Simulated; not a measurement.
# AlGaN2: the cost of one run

Method: DFT PBE, scalar-relativistic, plane waves, PAW.

1 further run of the same task is left out (set aside as unsound or not needed). Runs told in other sessions of the task aren't counted.

### Step 1. Starting point

The structure is tetragonal, space group P-4m2 (No. 115). The conventional cell has a = 3.168 Å, b = 3.168 Å, c = 4.463 Å, α = 90.00°, β = 90.00°, γ = 90.00°. Al (site symmetry -4m2) is surrounded by 4 N at 1.91 Å. Around Ga (site symmetry -4m2) lie 4 N at 1.97 Å. N (site symmetry 2mm) has 2 Al at 1.91 Å and 2 Ga at 1.97 Å in its first shell of neighbours.

Coordinates:

```cif
data_structure
_symmetry_space_group_name_H-M 'P-4m2'
_symmetry_Int_Tables_number 115
_cell_length_a 3.1682
_cell_length_b 3.1682
_cell_length_c 4.4627
_cell_angle_alpha 90.000
_cell_angle_beta 90.000
_cell_angle_gamma 90.000
_cell_volume 44.80
loop_
_atom_site_label
_atom_site_type_symbol
_atom_site_symmetry_multiplicity
_atom_site_Wyckoff_symbol
_atom_site_fract_x
_atom_site_fract_y
_atom_site_fract_z
_atom_site_occupancy
Al1 Al 1 c 0.50000 0.50000 0.50000 1
Ga1 Ga 1 a 0.00000 0.00000 0.00000 1
N1 N 2 g 0.50000 0.00000 0.73821 1
```

It goes back to an entry of the Materials Project, which need not be the stable form.

This cell was relaxed beforehand with the same method: volume 11.20 Å³/atom, gap on the mesh 2.65 eV.

### Step 2. What is varied

Rigid slide and opening across a plane, one cut a cell; the plane is (0 0 1) of the conventional cell, and the faces at the cut hold Ga and N.

- slide along a1 + 0 a2 (3.168 Å): 8 values from 0.000 to 0.875, periodic
- opening across the cut: 6 values from −0.25 to 2.80 Å

Nothing else is relaxed (rigid halves). Energies count from the perfect crystal. Points are written as (first, second).

### Step 3. The run at (0.375, −0.25 Å)

Input file input.yaml:

```yaml
crystal:
  lattice:
    - [-3.1682351636, 0.0, 0.0]
    - [0.0, -3.1682351636, 0.0]
    - [-1.1880881864, 0.0, 13.1382231285]
  atoms:
    - { symbol: Al, position: [0.4529909439, 0.5, 0.125357483] }
    - { symbol: Al, position: [0.3256123879, 0.5, 0.4650336324] }
    - { symbol: Al, position: [0.1982338318, 0.5, 0.8047097818] }
    - { symbol: Ga, position: [0.6345445538, 1.0, 0.9745478566] }
    - { symbol: Ga, position: [0.8893016659, 1.0, 0.2951955577] }
    - { symbol: Ga, position: [0.7619231098, 1.0, 0.6348717071] }
    - { symbol: "N", position: [0.4226484446, 1.0, 0.2062708144] }
    - { symbol: "N", position: [0.2952698885, 1.0, 0.5459469639] }
    - { symbol: "N", position: [0.1678913325, 1.0, 0.8856231133] }
    - { symbol: "N", position: [-0.0166665568, 0.5, 0.0444441515] }
    - { symbol: "N", position: [-0.1440451128, 0.5, 0.3841203009] }
    - { symbol: "N", position: [-0.2714236689, 0.5, 0.7237964504] }
basis:
  ecutwfc: 520.0
kpoints:
  mp_grid: { grid: [7, 7, 2] }
hamiltonian:
  xc: pbe
  pseudopotentials: { kind: paw, paw: { folder: soft_1 } }
scf:
  occupations: { method: gaussian, width: 0.05 }
output:
  forces: true
  stress: true
  eigenvalues: true
```

The run is started by

```bash
$ dft run input.yaml --threads 2 --pin off --max-ram 4096MiB --backend cpu --events-out ev --progress --plain --runs-dir out
```

What time and memory should one allow on 2 threads of Arm Neoverse N1, shared host?

About 33 s, with a peak of 0.51 GiB.
